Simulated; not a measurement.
# An interface of AlRu on C, part 3 of 4

The task, for C: relax bulk AlRu, strain AlRu to the base's plane, then build the interface, and read its line-up and energy.

DFT PBE+D3(BJ), scalar-relativistic, plane waves, PAW. Earlier steps stand in the parts before.

**11. Building the stack**

The COD entry's cell or inner coordinates are ideal or old and differ from later refinements, so a difference from it is no clean test against experiment.

10 atoms of AlRu (111) lie on 24 atoms of C (001), repeated as a superlattice. The planes that meet are C and Ru at one interface, C and Al at the other. The film is shifted by (0, 0) of the plane's vectors.

The stack as built. Its planes from the bottom up:

| plane | atoms per cell | height over the lowest (Å) |
| --- | --- | --- |
| 1 | C6 | 0.00 |
| 2 | C6 | 3.37 |
| 3 | C6 | 6.74 |
| 4 | C6 | 10.11 |
| 5 | Ru | 12.39 |
| 6 | Al | 13.24 |
| 7 | Ru | 14.09 |
| 8 | Al | 14.94 |
| 9 | Ru | 15.79 |
| 10 | Al | 16.64 |
| 11 | Ru | 17.49 |
| 12 | Al | 18.34 |
| 13 | Ru | 19.19 |
| 14 | Al | 20.04 |

**12. The interface relaxed**

input.yaml

```yaml
crystal:
  lattice:
    - [4.2694700189, 0.0, 0.0]
    - [-2.1347350095, 3.6974694971, 0.0]
    - [0.0, 0.0, 21.4790337176]
  atoms:
    - { symbol: C, position: [0.3333333333, 0.6666666667, 0.0232785255] }
    - { symbol: C, position: [0.0, 0.0, 0.0232785255] }
    - { symbol: C, position: [0.6666666667, 0.3333333333, 0.0232785255] }
    - { symbol: C, position: [0.3333333333, 0.3333333333, 0.0232785146] }
    - { symbol: C, position: [0.0, 0.6666666667, 0.0232785146] }
    - { symbol: C, position: [0.6666666667, 0.0, 0.0232785146] }
    - { symbol: C, position: [0.3333333333, 0.6666666667, 0.1801392254] }
    - { symbol: C, position: [0.0, 0.0, 0.1801392254] }
    - { symbol: C, position: [0.6666666667, 0.3333333333, 0.1801392254] }
    - { symbol: C, position: [0.6666666667, 0.6666666667, 0.1801392144] }
    - { symbol: C, position: [0.3333333333, 0.0, 0.1801392144] }
    - { symbol: C, position: [0.0, 0.3333333333, 0.1801392144] }
    - { symbol: C, position: [0.3333333333, 0.6666666667, 0.3369999252] }
    - { symbol: C, position: [0.0, 0.0, 0.3369999252] }
    - { symbol: C, position: [0.6666666667, 0.3333333333, 0.3369999252] }
    - { symbol: C, position: [0.3333333333, 0.3333333333, 0.3369999143] }
    - { symbol: C, position: [0.0, 0.6666666667, 0.3369999143] }
    - { symbol: C, position: [0.6666666667, 0.0, 0.3369999143] }
    - { symbol: C, position: [0.3333333333, 0.6666666667, 0.4938606251] }
    - { symbol: C, position: [0.0, 0.0, 0.4938606251] }
    - { symbol: C, position: [0.6666666667, 0.3333333333, 0.4938606251] }
    - { symbol: C, position: [0.6666666667, 0.6666666667, 0.4938606141] }
    - { symbol: C, position: [0.3333333333, 0.0, 0.4938606141] }
    - { symbol: C, position: [0.0, 0.3333333333, 0.4938606141] }
    - { symbol: Ru, position: [0.0, 0.3333333333, 0.6000106516] }
    - { symbol: Al, position: [-0.6665236399, -0.0001430268, 0.6395912895] }
    - { symbol: Ru, position: [-0.3330472797, 0.6663806131, 0.6791719274] }
    - { symbol: Al, position: [-0.9995709196, 0.3329042529, 0.7187525653] }
    - { symbol: Ru, position: [-0.6660945595, 0.9994278928, 0.7583332032] }
    - { symbol: Al, position: [-1.3326181994, 0.6659515327, 0.797913841] }
    - { symbol: Ru, position: [-0.9991418392, 1.3324751726, 0.8374944789] }
    - { symbol: Al, position: [-1.6656654791, 0.9989988124, 0.8770751168] }
    - { symbol: Ru, position: [-1.332189119, 1.6655224523, 0.9166557547] }
    - { symbol: Al, position: [-1.9987127588, 1.3320460922, 0.9562363926] }
basis:
  ecutwfc: 420
kpoints:
  mp_grid: { grid: [9, 9, 2] }
hamiltonian:
  xc: pbe
  dispersion: d3bj
scf:
  occupations: { method: gaussian, width: 0.1 }
output:
  forces: true
  stress: true
  eigenvalues: true
  populations: true
  write_density: true
  write_potential: true
  elf: true
  volumetric_format: npy
relax:
  adjacent_minimum: "off"
  f_tol: 0.02
  max_steps: 70
  cell: { fix: [a, b, gamma, alpha, beta], stress_tol: 0.15 }
```

Started as:

```sh
dft run input.yaml --threads 4 --pin off --max-ram 10240MiB --backend cpu --events-out ev --progress --plain --runs-dir out
```

The program printed:

```text
Warning: RAYON_NUM_THREADS=4 ignored (pool sized by the plan → 4); use --threads N
[... 10 set-up lines as earlier in the session ...]
Crystal: 34 atoms, lattice volume = 339.073 Å³
Basis set: ecut = 420 eV, 6629 PW (Γ), exchange–correlation on 60×60×288 points (8 copies of the dense FFT grid, shifted against one another)
Bands: 130, of which v1, the nominal top of the filled ones, is band 96 counted from 1 (95 counted from 0)
Symmetry: 1 space group operations
Space group: P1 (ITA 1), of the structure as read, at distance tolerance 7.0e-5 Å
k-points: 82 of 162 (time reversal used)
Non-local potential: C, projectors of the file, l = 0: 2, l = 1: 2, l = 2: 1
[... 3 set-up lines as earlier in the session ...]
PAW one-centre angular grid: C, 110 points (default); XC on 64 Gauss nodes
[... 5 set-up lines as earlier in the session ...]
SCF iter   1: F=—  HF=-38109.755689 eV  |F-HF|=—  |Δ(HF+E_count)|=         —  Δρ=1.67e-2  dr2=1.50e1  ethr=1.77e-3  ⟨swp⟩=6.3  Hψ=45247  notcnv=0  defer=820
preconditioner: auto → LDOS  [metal: Δε(μ)=0.006 eV  Ē_g=12.023 eV  σ=0.100 eV  W_gap=0.03  n_scr=94 (ndim 8)  ℏωp=24.8 eV  f_vac=0.027  D(μ)=10.68/eV (n_scr^D=82)  β→1.0]
SCF iter   2: F=—  HF=-38109.353988 eV  |F-HF|=—  |Δ(HF+E_count)|=   4.02e-1  Δρ=6.11e-3  dr2=2.83e-1  ethr=1.77e-3  ⟨swp⟩=2.0  Hψ=17688  notcnv=0  defer=1982
SCF iter   3: F=—  HF=-38109.339264 eV  |F-HF|=—  |Δ(HF+E_count)|=   1.47e-2  Δρ=3.99e-3  dr2=1.69e-1  ethr=1.48e-4  ⟨swp⟩=2.1  Hψ=17990  notcnv=0  defer=2019
SCF iter   4: F=—  HF=-38109.300021 eV  |F-HF|=—  |Δ(HF+E_count)|=   3.92e-2  Δρ=1.07e-3  dr2=1.67e-2  ethr=8.87e-5  ⟨swp⟩=2.0  Hψ=16760  notcnv=0  defer=1965
SCF iter   5: F=—  HF=-38109.298249 eV  |F-HF|=—  |Δ(HF+E_count)|=   1.77e-3  Δρ=4.47e-4  dr2=2.82e-3  ethr=8.72e-6  ⟨swp⟩=2.0  Hψ=12843  notcnv=0  defer=1953
SCF iter   6: F=—  HF=-38109.298107 eV  |F-HF|=—  |Δ(HF+E_count)|=   1.42e-4  Δρ=1.95e-4  dr2=2.72e-4  ethr=1.48e-6  ⟨swp⟩=2.0  Hψ=12058  notcnv=0  defer=1953
SCF iter   7: F=—  HF=-38109.298083 eV  |F-HF|=—  |Δ(HF+E_count)|=   2.43e-5  Δρ=7.71e-5  dr2=5.20e-5  ethr=1.43e-7  ⟨swp⟩=2.0  Hψ=13219  notcnv=0  defer=1953
SCF iter   8: F=—  HF=-38109.297341 eV  |F-HF|=—  |Δ(HF+E_count)|=   7.42e-4  Δρ=3.24e-5  dr2=8.39e-6  ethr=2.72e-8  ⟨swp⟩=2.0  Hψ=13535  notcnv=0  defer=1950
SCF iter   9: F=—  HF=-38109.297340 eV  |F-HF|=—  |Δ(HF+E_count)|=   6.27e-7  Δρ=1.18e-5  dr2=1.25e-6  ethr=4.39e-9  ⟨swp⟩=2.0  Hψ=12849  notcnv=0  defer=1950
SCF iter  10: F=—  HF=-38109.297340 eV  |F-HF|=—  |Δ(HF+E_count)|=   6.31e-8  Δρ=4.94e-6  dr2=1.88e-7  ethr=6.52e-10  ⟨swp⟩=2.1  Hψ=10562  notcnv=0  defer=1950
SCF iter  11: F=-38109.297340 eV  HF=-38109.297340 eV  |F-HF|=1.92e-8  |Δ(HF+E_count)|=   1.40e-8  Δρ=1.81e-6  dr2=2.22e-8  ethr=5.24e-11  ⟨swp⟩=21.9  Hψ=89382  notcnv=0
SCF 1 converged in 11 iterations: F = -38109.297340 eV  dr2 = 2.22e-8
relax step   1: F+E_penalty+E_count = -38109.29734007 eV  Δ(F+E_penalty+E_count) = +0.000e0 eV  max|allowed force component| = 7.289e0 eV/Å  Δτ_max = 0.0000 Å  P = +2.548 GPa  Ω = 339.073 Å³  fix = [a, b, alpha, beta, gamma]  reactions: a +1.301, b +1.300 GPa; alpha -0.009, beta +0.007, gamma -0.754 GPa/rad  (11 SCF iters, dr2 threshold 1.00e-7 eV, accepted)
[... from here on, the SCF cycles and remarks between the steps are left out, and one step in 5 is shown ...]
relax step   2: F+E_penalty+E_count = -38110.18850918 eV  Δ(F+E_penalty+E_count) = -8.912e-1 eV  max|allowed force component| = 5.207e0 eV/Å  Δτ_max = 0.1417 Å  P = +1.686 GPa  Ω = 336.995 Å³  energy of the carried Pulay correction = +4.832e-3 eV  fix = [a, b, alpha, beta, gamma]  reactions: a +0.417, b +0.417 GPa; alpha -0.011, beta +0.009, gamma -0.232 GPa/rad  (8 SCF iters, dr2 threshold 3.40e-6 eV, accepted)
relax step   5: F+E_penalty+E_count = -38112.02170048 eV  Δ(F+E_penalty+E_count) = -4.077e-1 eV  max|allowed force component| = 9.506e-1 eV/Å  Δτ_max = 0.1947 Å  P = -0.608 GPa  Ω = 350.114 Å³  energy of the carried Pulay correction = -2.519e-2 eV  fix = [a, b, alpha, beta, gamma]  reactions: a -1.432, b -1.468 GPa; alpha -0.415, beta +0.375, gamma +0.877 GPa/rad  (7 SCF iters, dr2 threshold 3.40e-6 eV, accepted)
relax step  10: F+E_penalty+E_count = -38112.49259051 eV  Δ(F+E_penalty+E_count) = -1.881e-2 eV  max|allowed force component| = 5.087e-1 eV/Å  Δτ_max = 0.1936 Å  P = -1.384 GPa  Ω = 356.010 Å³  energy of the carried Pulay correction = -3.831e-2 eV  fix = [a, b, alpha, beta, gamma]  reactions: a -2.237, b -1.795 GPa; alpha -0.166, beta -0.445, gamma +1.333 GPa/rad  (13 SCF iters, dr2 threshold 3.40e-6 eV, accepted)
relax step  15: F+E_penalty+E_count = -38112.93846532 eV  Δ(F+E_penalty+E_count) = -6.356e-2 eV  max|allowed force component| = 9.199e-2 eV/Å  Δτ_max = 0.0764 Å  P = -0.766 GPa  Ω = 351.595 Å³  energy of the carried Pulay correction = -2.850e-2 eV  fix = [a, b, alpha, beta, gamma]  reactions: a -1.183, b -1.100 GPa; alpha -0.059, beta -0.103, gamma +0.734 GPa/rad  (12 SCF iters, dr2 threshold 3.40e-6 eV, accepted)
relax step  20: F+E_penalty+E_count = -38112.94926211 eV  Δ(F+E_penalty+E_count) = -1.753e-3 eV  max|allowed force component| = 3.343e-2 eV/Å  Δτ_max = 0.0801 Å  P = -0.764 GPa  Ω = 351.195 Å³  energy of the carried Pulay correction = -2.761e-2 eV  fix = [a, b, alpha, beta, gamma]  reactions: a -1.134, b -1.152 GPa; alpha -0.006, beta +0.008, gamma +0.689 GPa/rad  (16 SCF iters, accepted)
relax step  25: F+E_penalty+E_count = -38112.98499343 eV  Δ(F+E_penalty+E_count) = +6.187e-3 eV  max|allowed force component| = 2.663e-2 eV/Å  Δτ_max = 0.0461 Å  P = -0.751 GPa  Ω = 354.059 Å³  energy of the carried Pulay correction = -7.635e-3 eV  fix = [a, b, alpha, beta, gamma]  reactions: a -1.111, b -1.100 GPa; alpha +0.008, beta +0.004, gamma +0.639 GPa/rad  (10 SCF iters, dr2 threshold 3.15e-7 eV, accepted)
relax step  29: F+E_penalty+E_count = -38112.99387682 eV  Δ(F+E_penalty+E_count) = -5.738e-3 eV  max|allowed force component| = 1.840e-3 eV/Å  Δτ_max = 0.0000 Å  P = -0.757 GPa  Ω = 353.191 Å³  fix = [a, b, alpha, beta, gamma]  reactions: a -1.153, b -1.146 GPa; alpha -0.005, beta -0.007, gamma +0.660 GPa/rad  stress off target by 2.95e-2 GPa on what of the cell is left free  SCF on the basis re-selected at this cell (its energy is not comparable with the rows above)  (6 SCF iters)
[... 1 line left out ...]
SCF converged after 6 iterations
Free energy (F): -38112.993877 eV
Harris-Foulkes:  -38112.993877 eV  (|F-HF|=5.68e-10)
Internal energy: -38112.950931 eV  (E = F + TS)
E sigma→0 (E₀):  -38112.972404 eV
Entropy (-TS):   -0.042946 eV (-1.263 meV/atom)
Fermi energy:    10.617198 eV
--- Per-component energies (eV) ---
  E_band       = -1042.494223
  E_kinetic    = 4900.646622
  E_local      = -23473.442352  (includes V_loc(G=0)·N_el)
  E_nonlocal   = 2431.832206
  E_hartree    = 9587.753967
  E_xc         = -2311.336870
  E_vxc        = -2777.740819  (∫ρ·V_xc dr)
  E_paw        = -22031.358367  (= ΣΔE_a)
  E_vpaw       = -1299.296128  (= ΣTr[D̂ρ^β])
  E_aug_tail   = -0.000700  (compensation charges beyond the density's cutoff)
  E_ewald      = -7208.820803
  E_disp       = -8.224633  (pairwise vdW)
  E_smearing   = -0.042946  (= −TS)
  E_closure    = -0.000000  (closes the sum)
  Σ components = -38112.993877   (vs F -38112.993877, Δ=0.00e0)
--- Forces (eV/Å), atoms counted from 1 ---
  atom   1  C     -0.00021940     0.00048267    -0.00082406
  atom   2  C     -0.00042809    -0.00002231    -0.00087602
  atom   3  C      0.00038875    -0.00000308    -0.00094405
  atom   4  C      0.00010894     0.00003233    -0.00038125
  atom   5  C      0.00001661     0.00011413    -0.00081226
  atom   6  C     -0.00006079     0.00020769    -0.00073267
  atom   7  C      0.00023936    -0.00020167     0.00135292
  atom   8  C      0.00034887    -0.00017653     0.00145275
  atom   9  C      0.00017745    -0.00011719     0.00138066
  atom  10  C      0.00016197     0.00004302     0.00126621
  atom  11  C      0.00001560     0.00009329     0.00118347
  atom  12  C      0.00017585     0.00010299     0.00128004
  atom  13  C      0.00038290     0.00015488    -0.00103847
  atom  14  C      0.00036490     0.00005388    -0.00095631
  atom  15  C      0.00031708     0.00020099    -0.00081971
  atom  16  C      0.00031052     0.00026531    -0.00104487
  atom  17  C      0.00050446     0.00020812    -0.00133339
  atom  18  C      0.00041187    -0.00013039    -0.00119121
  atom  19  C     -0.00063767     0.00025507    -0.00005923
  atom  20  C     -0.00120107    -0.00064838    -0.00007755
  atom  21  C      0.00027574    -0.00035221    -0.00015207
  atom  22  C      0.00018564     0.00019033     0.00026992
  atom  23  C      0.00053507    -0.00059625     0.00033486
  atom  24  C     -0.00076507    -0.00056257    -0.00021722
  atom  25  Ru    -0.00003483     0.00013608    -0.00011907
  atom  26  Al    -0.00065378    -0.00014646    -0.00022524
  atom  27  Ru    -0.00007370     0.00001204     0.00118224
  atom  28  Al    -0.00035425     0.00013960     0.00052175
  atom  29  Ru    -0.00006891    -0.00016753     0.00009011
  atom  30  Al    -0.00014025    -0.00001879    -0.00049199
  atom  31  Ru    -0.00011439     0.00002543     0.00183878
  atom  32  Al    -0.00016441    -0.00015061     0.00130152
  atom  33  Ru     0.00005916     0.00054841    -0.00170564
  atom  34  Al    -0.00006427     0.00002766     0.00051299
  max |Σ_I F_I| component: 3.41e-5 eV/Å
--- Stress (GPa, compression-positive) ---
       -1.153726       0.001483       0.004046
        0.001483      -1.145363       0.004373
        0.004046       0.004374       0.029520
  P = ⅓ Tr σ = -0.7565 GPa (-7.565 kbar)
--- Band table (eV; the first three rows and the last of 82) ---
[... 4 lines left out ...]
--- Relaxed structure (27 steps of the walk, 24 accepted, 2 SCFs on fresh bases) ---
  F+E_penalty+E_count = -38112.99387682 eV   max|allowed force component| = 1.840e-3 eV/Å   (the final SCF, on the basis selected at the relaxed cell)
  cell:  # Å, volume = 353.1908 Å³
    - [4.2694700189, 4.618914673308661e-109, -3.976273407350253e-113]
    - [-2.1347350095, 3.6974694971, 1.914455573224244e-113]
    - [-2.0004007572086603e-112, -4.280223237938445e-114, 22.373342017022747]
  atoms:
    - { symbol: C, position: [0.23392765122552225, 0.6656781667121577, 0.04683161213456987] }
    - { symbol: C, position: [-0.10017747646479662, -0.0018946091432935682, 0.04684160785804356] }
    - { symbol: C, position: [0.5673861001762543, 0.331574590807878, 0.04684098291715936] }
    - { symbol: C, position: [0.23370450313547028, 0.33177882422179683, 0.04667098703340873] }
    - { symbol: C, position: [-0.09962311347691694, 0.6651310673375566, 0.04662186138425513] }
    - { symbol: C, position: [0.5670492345574872, -0.0015511315096532648, 0.04702963353733178] }
    - { symbol: C, position: [0.23097772332251243, 0.6654511071849842, 0.19649244435842353] }
    - { symbol: C, position: [-0.1023544907766865, -0.001212269015397996, 0.19649265049680995] }
    - { symbol: C, position: [0.5643097048478342, 0.33211959017920517, 0.19649246973279594] }
    - { symbol: C, position: [0.5643110861779503, 0.6654505331376801, 0.19649018924378672] }
    - { symbol: C, position: [0.23097871268730094, -0.0012138313416488807, 0.19649002368294435] }
    - { symbol: C, position: [-0.1023528621944029, 0.33211819456587816, 0.19649007117723138] }
    - { symbol: C, position: [0.23019351458299192, 0.6651238042894375, 0.34639620942097643] }
    - { symbol: C, position: [-0.10310668685129212, -0.0014522804117858238, 0.34639759256940766] }
    - { symbol: C, position: [0.5634709031470558, 0.33182432442524357, 0.34639097455918927] }
    - { symbol: C, position: [0.23019103124002194, 0.3318333509481779, 0.34634796249975075] }
    - { symbol: C, position: [-0.10314734649771001, 0.6651630400144727, 0.3464554244946685] }
    - { symbol: C, position: [0.5635220981097951, -0.0014976564038555473, 0.3464398225855258] }
    - { symbol: C, position: [0.24010334534766864, 0.6673306095226489, 0.49436059267780286] }
    - { symbol: C, position: [-0.09276683875154547, 0.0021647799997634794, 0.4943586987223598] }
    - { symbol: C, position: [0.5723977964051279, 0.3344625196325752, 0.49436644268171426] }
    - { symbol: C, position: [0.5724138688085507, 0.6673502725739268, 0.4943580328769111] }
    - { symbol: C, position: [0.2400954237484168, 0.002140700914055369, 0.4943577875206199] }
    - { symbol: C, position: [-0.09278973852962583, 0.33446431676350497, 0.4943640836634384] }
    - { symbol: Ru, position: [0.2398767575611313, 0.3345682534083971, 0.5745717747046712] }
    - { symbol: Al, position: [-0.42678590951197737, 0.0012063646148187071, 0.6223258727818567] }
    - { symbol: Ru, position: [-0.09347087545445432, 0.667851842859405, 0.6502979027286767] }
    - { symbol: Al, position: [-0.7601516970619739, 0.3345008315833775, 0.6905807345823999] }
    - { symbol: Ru, position: [-0.4268630284558975, 1.001140220107584, 0.7331337322833568] }
    - { symbol: Al, position: [-1.0935575865848057, 0.6677911740108227, 0.7664180416326041] }
    - { symbol: Ru, position: [-0.760257534084036, 1.3344371278529723, 0.8031548112512426] }
    - { symbol: Al, position: [-1.4269751207984536, 1.0010558989389757, 0.8465549194804839] }
    - { symbol: Ru, position: [-1.0936990390389703, 1.6676815740023907, 0.8833518999761033] }
    - { symbol: Al, position: [-1.7603939047475463, 1.3343258247159457, 0.9121370495494787] }
--- Löwdin populations: 34 sites ---
  site symbol       q [e]
     0      C      3.9615
     1      C      3.9613
     2      C      3.9617
     3      C      3.9866
     4      C      3.9654
     5      C      3.9640
     6      C      3.9640
     7      C      3.9640
     8      C      3.9640
     9      C      3.9741
    10      C      3.9741
    11      C      3.9741
    12      C      3.9682
    13      C      3.9682
    14      C      3.9681
    15      C      3.9748
    16      C      3.9768
    17      C      3.9763
    18      C      3.9979
    19      C      3.9979
    20      C      3.9979
    21      C      4.0000
    22      C      4.0000
    23      C      4.0000
    24     Ru     15.7366
    25     Al      2.8556
    26     Ru     16.0275
    27     Al      2.8777
    28     Ru     16.0427
    29     Al      2.8695
    30     Ru     16.0249
    31     Al      2.9031
    32     Ru     16.2005
    33     Al      2.7259
  spilling = 0.006781 (of n_electrons = 191.000000)
```

It took 28 min on 4 threads of AMD EPYC 9R45 (Zen 5), shared host; peak memory 3.2 GiB.

Relaxation path:

```csv
step,energy from step 1 (eV/cell),largest force component (eV/Å),pressure (GPa),volume (Å³)
1,0.0000,7.2890,2.55,339.07
2,-0.8912,5.2072,1.69,337.00
3,-1.6569,2.5219,0.39,344.18
4,-2.3166,1.4554,-0.57,346.30
5,-2.7244,0.9506,-0.61,350.11
6,-2.9421,0.3754,-1.07,355.17
7,-3.0808,0.2346,-1.61,357.47
8,-3.1384,0.1637,-1.53,357.28
9,-3.1764,0.3443,-1.48,356.45
10,-3.1953,0.5087,-1.38,356.01
11,-3.3512,0.6473,-1.23,353.54
12,-3.5492,0.5250,-0.64,350.31
13,-3.0694,4.7736,1.45,347.96
14,-3.5776,0.6740,-0.42,350.22
15,-3.6411,0.0920,-0.77,351.59
16,-3.6453,0.0163,-0.77,351.52
17,-3.6486,0.0777,-0.75,351.10
18,-3.6483,0.0455,-0.77,351.19
19,-3.6502,0.0156,-0.79,351.22
20,-3.6519,0.0334,-0.76,351.20
21,-3.6528,0.0279,-0.76,350.92
22,-3.6536,0.0179,-0.78,351.12
23,-3.6545,0.0092,-0.75,351.01
24,-3.6938,0.0094,-0.61,351.01
25,-3.6877,0.0266,-0.75,354.06
26,-3.6896,0.0223,-0.76,353.30
27,-3.6915,0.0320,-0.76,352.48
28,-3.6908,0.0018,-0.77,353.19
29,-3.6965,0.0018,-0.76,353.19
```

Step 1 is the start. Steps 24, 29 each repeat the geometry before them on a plane-wave basis chosen anew, so the energy can jump there without any move. Steps 13, 18, 27 were tried and not accepted.

|  | before | after | change |
| --- | --- | --- | --- |
| a (Å) | 4.269 | 4.269 | 0.0 % |
| b (Å) | 4.269 | 4.269 | 0.0 % |
| c (Å) | 21.479 | 22.373 | +4.2 % |
| volume (Å³/atom) | 9.97 | 10.39 | +4.2 % |
| shortest distance (Å) | 1.423 | 1.419 | -0.3 % |
| space group (0.01 Å) | P1 | P1 | same |

Plane-averaged electrostatic potential energy of an electron across the stack, counted from the Fermi level:

(z (Å), V (eV)): (0.00, 1.74), (0.60, -12.68), (0.89, -26.32), (1.49, -12.98), (1.79, -1.96), (2.39, 3.07), (2.68, 3.45), (3.28, 2.34), (3.58, -0.50), (4.18, -23.69), (4.47, -27.88), (5.07, -3.34), (5.37, 1.37), (5.97, 3.48), (6.26, 3.38), (6.86, 0.41), (7.16, -6.17), (7.76, -28.67), (8.05, -20.04), (8.65, 0.44), (8.95, 2.49), (9.55, 2.98), (9.84, 2.26), (10.44, -5.65), (10.74, -19.78), (11.34, -22.54), (11.63, -8.38), (12.23, -3.64), (12.53, -7.65), (13.13, -10.07), (13.42, -7.52), (14.02, -8.59), (14.32, -12.71), (14.92, -11.03), (15.21, -6.42), (15.81, -7.16), (16.11, -11.15), (16.71, -11.67), (17.00, -8.04), (17.60, -10.78), (17.90, -12.57), (18.50, -8.15), (18.79, -5.03), (19.39, -11.18), (19.69, -14.28), (20.29, -8.31), (20.58, -3.78), (21.18, 0.58), (21.48, 2.30), (22.08, 2.91)

By site:

| atom | Löwdin electrons |
| --- | --- |
| C1 | 3.96 |
| C2 | 3.96 |
| C3 | 3.96 |
| C4 | 3.99 |
| C5 | 3.97 |
| C6 | 3.96 |
| C7 | 3.96 |
| C8 | 3.96 |
| C9 | 3.96 |
| C10 | 3.97 |
| C11 | 3.97 |
| C12 | 3.97 |
| C13 | 3.97 |
| C14 | 3.97 |
| C15 | 3.97 |
| C16 | 3.97 |
| C17 | 3.98 |
| C18 | 3.98 |
| C19 | 4.00 |
| C20 | 4.00 |
| C21 | 4.00 |
| C22 | 4.00 |
| C23 | 4.00 |
| C24 | 4.00 |
| Ru25 | 15.74 |
| Al26 | 2.86 |
| Ru27 | 16.03 |
| Al28 | 2.88 |
| Ru29 | 16.04 |
| Al30 | 2.87 |
| Ru31 | 16.02 |
| Al32 | 2.90 |
| Ru33 | 16.20 |
| Al34 | 2.73 |

The Löwdin counts miss 1.29 of the 191 electrons, which the atomic orbitals do not span, so they are no charges.

Density in a lattice plane of the grid's cell (edges 4.27 and 22.37 Å, at 0.332 of the third edge), which holds C and Ru and Al.

Values in e/Å³, 12 rows by 6 columns:
```
0.22 0.09 0.10 0.22 0.17 0.17
0.35 2.71 2.16 0.30 0.23 0.23
0.26 0.40 0.38 0.26 0.34 0.32
0.24 0.15 0.16 0.24 0.31 0.30
0.61 7.89 6.81 0.44 0.15 0.16
1.58 0.30 0.38 1.74 1.96 1.95
0.03 0.04 0.04 0.04 0.04 0.03
0.31 1.49 1.60 1.62 1.24 0.21
0.10 0.04 0.05 0.11 0.11 0.11
0.56 0.12 0.18 0.68 0.66 0.71
0.12 0.41 0.41 0.43 0.36 0.09
0.07 0.21 0.20 0.19 0.16 0.06
```
Columns run along the first of these edges and rows up along the second, over one cell in 6 and 12 even steps from the bottom left corner. Atoms in the plane (fractional): C at (0.57, 0.05), C at (0.23, 0.05), C at (0.56, 0.20), C at (0.90, 0.20), C at (0.56, 0.35), C at (0.23, 0.35), C at (0.57, 0.49), C at (0.91, 0.49), Ru at (0.24, 0.57), Al at (0.24, 0.69), Ru at (0.24, 0.80), Al at (0.24, 0.91).

ELF in the same plane.

Ten even steps from '0' (0.02) to '9' (0.73):
```
778622
700734
444555
378355
544544
600644
566544
387466
287222
512396
600666
044430
339461
066650
300444
613395
500666
044430
239561
055550
```
Columns run along the first of these edges and rows up along the second, over one cell in 6 and 20 even steps from the bottom left corner. Atoms in the plane (fractional): C at (0.57, 0.05), C at (0.23, 0.05), C at (0.56, 0.20), C at (0.90, 0.20), C at (0.56, 0.35), C at (0.23, 0.35), C at (0.57, 0.49), C at (0.91, 0.49), Ru at (0.24, 0.57), Al at (0.24, 0.69), Ru at (0.24, 0.80), Al at (0.24, 0.91).

Both are smooth fields of the valence electrons: close to the nuclei they are not physical.

Outside the cores ELF peaks at 0.94 on the C–C line, 0.7 Å from C; 0.92 between the atoms, 0.7 Å from C; 0.76 beside Al, off the lines to its neighbours, 1.1 Å from Al.

(Part 3 of 4 ends here.)
